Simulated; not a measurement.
# C₅H₆AgNO: single points with varied inputs

How do the results and run time of C₅H₆AgNO respond when the settings are drawn wide?

Method: the settings change from run to run; program: unnamed code, Gaussian basis.

## Step 1: The geometry

An earlier PBE0-D4 in a triple-zeta def2 set relaxation fixed the geometry. Ag takes a core potential in def2 sets; no spin-orbit term is included.

14 atoms, charge 0, spin multiplicity 1.

Atoms are counted from 1 here; the program's logs count them from 0.

Bond lengths: O1–Ag2 1.977 Å, O1–H9 0.960 Å, Ag2–N3 2.106 Å, N3–C4 1.336 Å, N3–C8 1.336 Å, C4–C5 1.382 Å, C4–H10 1.083 Å, C5–C6 1.385 Å, C5–H11 1.082 Å, C6–C7 1.385 Å, C6–H12 1.084 Å, C7–C8 1.382 Å, C7–H13 1.082 Å, C8–H14 1.083 Å. Angles: Ag2–O1–H9 109.8°, O1–Ag2–N3 176.0°, Ag2–N3–C4 121.2°, Ag2–N3–C8 120.5°, C4–N3–C8 118.2°, N3–C4–C5 122.7°, N3–C4–H10 116.2°, C5–C4–H10 121.1°, C4–C5–C6 118.9°, C4–C5–H11 119.6°, C6–C5–H11 121.5°, C5–C6–C7 118.6°, C5–C6–H12 120.7°, C7–C6–H12 120.7°, C6–C7–C8 118.9°, C6–C7–H13 121.5°, C8–C7–H13 119.6°, N3–C8–C7 122.7° and more.

## Step 2: CCSD(T)/def2-SVP

Options: a point charge of 0.50 e beside it, correlated electrons set to all.

in.yaml reads:

```yaml
crystal:
  periodic: [false, false, false]
  atoms:
    - {symbol: O, position_ang: [-2.715892, -3.608126, 0.695169]}
    - {symbol: Ag, position_ang: [-1.566352, -2.019068, 0.444112]}
    - {symbol: N, position_ang: [-0.284081, -0.393418, 0.060861]}
    - {symbol: C, position_ang: [-0.236473, 0.659973, 0.881125]}
    - {symbol: C, position_ang: [0.594347, 1.742077, 0.659477]}
    - {symbol: C, position_ang: [1.413292, 1.738866, -0.457020]}
    - {symbol: C, position_ang: [1.366967, 0.648996, -1.309755]}
    - {symbol: C, position_ang: [0.507426, -0.392745, -1.015843]}
    - {symbol: H, position_ang: [-3.287224, -3.479530, 1.455443]}
    - {symbol: H, position_ang: [-0.890797, 0.625513, 1.743317]}
    - {symbol: H, position_ang: [0.592918, 2.569885, 1.356860]}
    - {symbol: H, position_ang: [2.076452, 2.571647, -0.659213]}
    - {symbol: H, position_ang: [1.986603, 0.597814, -2.195763]}
    - {symbol: H, position_ang: [0.442803, -1.261874, -1.658769]}
basis:
  gaussian: {orbitals: def2-SVP, point_charges: [{charge: 0.50, position_ang: [5.287, 0.512, 0.680]}]}
hamiltonian: {xc: {name: HF}}
correlation: {method: ccsd_t, electrons: all}
```

Started as:

```sh
$ dft run in.yaml --threads 2 --pin off --events-out ev --progress --plain --max-ram 20480MiB --backend cuda --devices 0, --max-vram 18GiB
```

Output:

```text
Functional definition: HF
  name "HF"
  cite "Fock, Z. Phys. 61, 126 (1930) doi:10.1007/BF01340294"
  parent pbe
  exchange = exact_x
  correlation = 0
1634 factors; integrals over basis functions are off by at most 1.4e-3 eV
mean field evaluation 1: about -12726.9590 eV, gradient 5.1e1 eV
mean field evaluation 2: about -12727.3432 eV, gradient 5.2e1 eV
mean field evaluation 4: about -12733.8198 eV, gradient 5.8e0 eV
mean field evaluation 8: about -12733.9407 eV, gradient 5.4e-1 eV
mean field evaluation 16: about -12726.9584 eV, gradient 5.1e1 eV
mean field -12733.94199057 eV, -467.9637367777 hartree, gradient 1.6e-6 eV, S^2 0.000000; 0 other end points of the search recorded, 0 dependent functions left out; unrestricted orbitals would lower it
reference -12733.94199057 eV, -467.9637367777 hartree; 35, 35 occupied and 124, 124 virtual orbitals, 1634 factors
second order -37.75317666 eV of doubles, -0.00000000 eV of singles
cycle   1  -36.85524112 eV  change    9.0e-1 eV  update   1.9e-1
cycle   2  -37.88132759 eV  change    -1.0e0 eV  update   6.7e-2
cycle   3  -38.17708407 eV  change   -3.0e-1 eV  update   4.5e-2
cycle   4  -38.21509772 eV  change   -3.8e-2 eV  update   1.8e-2
cycle   5  -38.19225208 eV  change    2.3e-2 eV  update   1.0e-2
cycle   6  -38.18914738 eV  change    3.1e-3 eV  update   4.8e-3
cycle   7  -38.19161489 eV  change   -2.5e-3 eV  update   2.1e-3
cycle   8  -38.19157449 eV  change    4.0e-5 eV  update   1.1e-3
cycle   9  -38.19061101 eV  change    9.6e-4 eV  update   4.7e-4
cycle  10  -38.19076815 eV  change   -1.6e-4 eV  update   2.7e-4
cycle  11  -38.19078064 eV  change   -1.2e-5 eV  update   1.2e-4
cycle  12  -38.19067104 eV  change    1.1e-4 eV  update   6.2e-5
cycle  13  -38.19069783 eV  change   -2.7e-5 eV  update   3.4e-5
perturbative correction -1.48019868 eV, -0.0543962982 hartree
Total energy: -12773.61288709 eV, -469.4216153346 hartree
```

Wall time 3.4 s (1 × H100 (card shared with other runs) with 2 threads of AMD EPYC 7R13, shared host).

T1 0.017.

## Step 3: RPBE/def2-SVPD

This run has D4 dispersion.

Changes to in.yaml since step 2:

```diff
@@ -18,4 +18,4 @@
 basis:
-  gaussian: {orbitals: def2-SVP, point_charges: [{charge: 0.50, position_ang: [5.287, 0.512, 0.680]}]}
-hamiltonian: {xc: {name: HF}}
-correlation: {method: ccsd_t, electrons: all}
+  gaussian: {orbitals: def2-SVPD}
+hamiltonian: {xc: {name: RPBE}, dispersion: d4}
+output: {forces: true}
```

Started as:

```sh
$ dft run in.yaml --threads 2 --pin off --events-out ev --progress --plain --max-ram 20480MiB --backend cpu
```

Output (excerpt; [...] marks lines left out):

```text
Functional definition: RPBE
  name "RPBE"
  cite "Hammer, Hansen & Nørskov, Phys. Rev. B 59, 7413 (1999) doi:10.1103/PhysRevB.59.7413"
  cite "Perdew, Burke & Ernzerhof, Phys. Rev. Lett. 77, 3865 (1996) doi:10.1103/PhysRevLett.77.3865"
[...]
1869 factors; their error is unknown
[...]
mean field -12815.27233193 eV, -470.9525716949 hartree, gradient 8.1e-6 eV, S^2 0.000000; 0 other end points of the search recorded, 0 dependent functions left out
[...]
reference -12815.27238908 eV, -470.9525737950 hartree; 35, 35 occupied and 190, 190 virtual orbitals, 1869 factors
Total energy: -12816.78809082 eV, -471.0082748066 hartree
Atom 0 at    -2.715892    -3.608126     0.695169 Å, force     0.076203    -0.566508    -0.488209 eV/Å
Atom 1 at    -1.566352    -2.019068     0.444112 Å, force     0.291408     0.402060    -0.062068 eV/Å
[...]
Atom 4 at     0.594347     1.742077     0.659477 Å, force    -0.009490     0.322056     0.283072 eV/Å
Atom 5 at     1.413292     1.738866    -0.457020 Å, force     0.323335     0.407844    -0.098464 eV/Å
Atom 6 at     1.366967     0.648996    -1.309755 Å, force     0.241494    -0.035168    -0.356073 eV/Å
Atom 7 at     0.507426    -0.392745    -1.015843 Å, force     0.067500    -0.416492    -0.440178 eV/Å
Atom 8 at    -3.287224    -3.479530     1.455443 Å, force    -0.445985     0.069896     0.577384 eV/Å
Atom 9 at    -0.890797     0.625513     1.743317 Å, force    -0.317417    -0.008165     0.425715 eV/Å
Atom 10 at     0.592918     2.569885     1.356860 Å, force    -0.002133     0.415705     0.352472 eV/Å
Atom 11 at     2.076452     2.571647    -0.659213 Å, force     0.332535     0.418264    -0.101514 eV/Å
Atom 12 at     1.986603     0.597814    -2.195763 Å, force     0.311464    -0.027294    -0.446602 eV/Å
Atom 13 at     0.442803    -1.261874    -1.658769 Å, force    -0.022640    -0.419278    -0.322205 eV/Å
Dipole moment:     1.015558     1.509803    -0.149149 e Å
```

Wall time 6.5 s (2 threads of AMD EPYC 7R13, shared host).

Largest force 0.878 eV/Å, dipole 8.77 D.

## Step 4: r2SCAN0/def2-SVP

This run has atoms shaken by 0.08 Å, high accuracy.

in.yaml reads:

```yaml
crystal:
  periodic: [false, false, false]
  atoms:
    - {symbol: O, position_ang: [-2.756169, -3.566962, 0.891527]}
    - {symbol: Ag, position_ang: [-1.556193, -2.026330, 0.564881]}
    - {symbol: N, position_ang: [-0.273221, -0.311149, 0.153794]}
    - {symbol: C, position_ang: [-0.222761, 0.683192, 0.799736]}
    - {symbol: C, position_ang: [0.519113, 1.790768, 0.707918]}
    - {symbol: C, position_ang: [1.430554, 1.839663, -0.507033]}
    - {symbol: C, position_ang: [1.269388, 0.577135, -1.383699]}
    - {symbol: C, position_ang: [0.639848, -0.280711, -1.050551]}
    - {symbol: H, position_ang: [-3.213176, -3.530004, 1.541625]}
    - {symbol: H, position_ang: [-0.954111, 0.644326, 1.897917]}
    - {symbol: H, position_ang: [0.531892, 2.530401, 1.288725]}
    - {symbol: H, position_ang: [2.028273, 2.578513, -0.768219]}
    - {symbol: H, position_ang: [1.958579, 0.450479, -2.262294]}
    - {symbol: H, position_ang: [0.516185, -1.186928, -1.759909]}
basis:
  gaussian: {orbitals: def2-SVP}
hamiltonian: {xc: {name: r2SCAN0}}
accuracy: high
output: {forces: true}
```

The command is unchanged.

Output (excerpt; [...] marks lines left out):

```text
Functional definition: r2SCAN0
  name "r2SCAN0"
  cite "Bursch, Neugebauer, Ehlert & Grimme, J. Chem. Phys. 156, 134105 (2022) doi:10.1063/5.0086040"
  cite "Furness, Kaplan, Ning, Perdew & Sun, J. Phys. Chem. Lett. 11, 8208 (2020) doi:10.1021/acs.jpclett.0c02405"
  cite "Furness, Kaplan, Ning, Perdew & Sun, J. Phys. Chem. Lett. 11, 9248 (2020) doi:10.1021/acs.jpclett.0c03077"
  parent r2scan
[...]
3854 factors; integrals over basis functions are off by at most 2.7e-8 eV
[...]
mean field -12798.98144720 eV, -470.3538927234 hartree, gradient 4.9e-8 eV, S^2 0.000000; 0 other end points of the search recorded, 0 dependent functions left out
[...]
reference -12798.98144831 eV, -470.3538927642 hartree; 35, 35 occupied and 124, 124 virtual orbitals, 3854 factors
Total energy: -12798.98144831 eV, -470.3538927642 hartree
[...]
Atom 4 at     0.519113     1.790768     0.707918 Å, force     6.221500    -2.516450   -10.893045 eV/Å
Atom 5 at     1.430554     1.839663    -0.507033 Å, force    -7.097103    -6.823245     3.633266 eV/Å
Atom 6 at     1.269388     0.577135    -1.383699 Å, force    16.803247    22.475467    -5.953765 eV/Å
Atom 7 at     0.639848    -0.280711    -1.050551 Å, force   -17.528960   -22.073586     7.497516 eV/Å
Atom 8 at    -3.213176    -3.530004     1.541625 Å, force    -9.229915     0.888093    13.255453 eV/Å
Atom 9 at    -0.954111     0.644326     1.897917 Å, force     1.988932     0.281116    -3.273833 eV/Å
Atom 10 at     0.531892     2.530401     1.288725 Å, force    -0.208804     6.234431     5.360947 eV/Å
Atom 11 at     2.028273     2.578513    -0.768219 Å, force     3.048964     3.855460    -1.109728 eV/Å
Atom 12 at     1.958579     0.450479    -2.262294 Å, force    -0.816977     0.606239     0.686506 eV/Å
Atom 13 at     0.516185    -1.186928    -1.759909 Å, force     0.038039     1.095836     1.824187 eV/Å
Dipole moment:     1.141660     1.580613    -0.280835 e Å
```

Run time: 29 s. Hardware: 2 threads of AMD EPYC 7R13, shared host; peak memory 1.1 GiB.

Largest force 29.167 eV/Å, dipole 9.46 D.

## Step 5: rPW86-PBE/def2-mTZVP

Set apart from the defaults: atoms shaken by 0.15 Å, D3(BJ) with three-body dispersion, high accuracy, the search for lower states set to light.

in.yaml reads:

```yaml
crystal:
  periodic: [false, false, false]
  atoms:
    - {symbol: O, position_ang: [-2.771849, -3.873475, 0.768638]}
    - {symbol: Ag, position_ang: [-1.681708, -1.867510, 0.544481]}
    - {symbol: N, position_ang: [-0.301295, -0.367325, 0.118490]}
    - {symbol: C, position_ang: [0.097570, 0.898500, 0.925317]}
    - {symbol: C, position_ang: [0.708639, 1.829288, 0.631713]}
    - {symbol: C, position_ang: [1.766614, 1.773035, -0.462025]}
    - {symbol: C, position_ang: [1.103785, 0.763964, -1.490564]}
    - {symbol: C, position_ang: [0.548121, -0.433893, -1.237379]}
    - {symbol: H, position_ang: [-3.283862, -3.555186, 1.182735]}
    - {symbol: H, position_ang: [-0.942546, 0.624964, 1.357568]}
    - {symbol: H, position_ang: [0.785230, 2.441068, 1.433888]}
    - {symbol: H, position_ang: [2.198625, 2.585927, -0.616905]}
    - {symbol: H, position_ang: [2.058153, 0.534737, -2.094089]}
    - {symbol: H, position_ang: [0.558125, -1.320862, -1.634281]}
basis:
  gaussian: {orbitals: def2-mTZVP}
hamiltonian: {xc: {name: rPW86-PBE}, dispersion: d3bjatm}
accuracy: high
scf: {lower_state_search: light}
```

The command is unchanged.

Output:

```text
Functional definition: rPW86-PBE
  name "rPW86-PBE"
  cite "Murray, Lee & Langreth, J. Chem. Theory Comput. 5, 2754 (2009) doi:10.1021/ct900365q"
  cite "Perdew, Burke & Ernzerhof, Phys. Rev. Lett. 77, 3865 (1996) doi:10.1103/PhysRevLett.77.3865"
  parent pbe
  exchange = rpw86_x
  correlation = pbe_c
4084 factors; integrals over basis functions are off by at most 6.1e-8 eV
mean field evaluation 1: about -12807.1922 eV, gradient 1.2e2 eV
mean field evaluation 2: about -12557.6606 eV, gradient 2.3e2 eV
mean field evaluation 4: about -12824.9827 eV, gradient 6.3e1 eV
mean field evaluation 8: about -12824.1351 eV, gradient 6.0e1 eV
mean field evaluation 16: about -12835.1558 eV, gradient 3.1e-1 eV
mean field evaluation 32: about -12835.1561 eV, gradient 1.2e-6 eV
mean field -12835.15612099 eV, -471.6832874651 hartree, gradient 1.1e-8 eV, S^2 0.000000; 2 other end points of the search recorded, 0 dependent functions left out
reference -12835.15613890 eV, -471.6832881234 hartree; 35, 35 occupied and 154, 154 virtual orbitals, 4084 factors
Total energy: -12835.55074648 eV, -471.6977896845 hartree
```

Wall time 32 s (2 threads of AMD EPYC 7R13, shared host); peak memory 1.2 GiB.

[end of part 1 of 2]
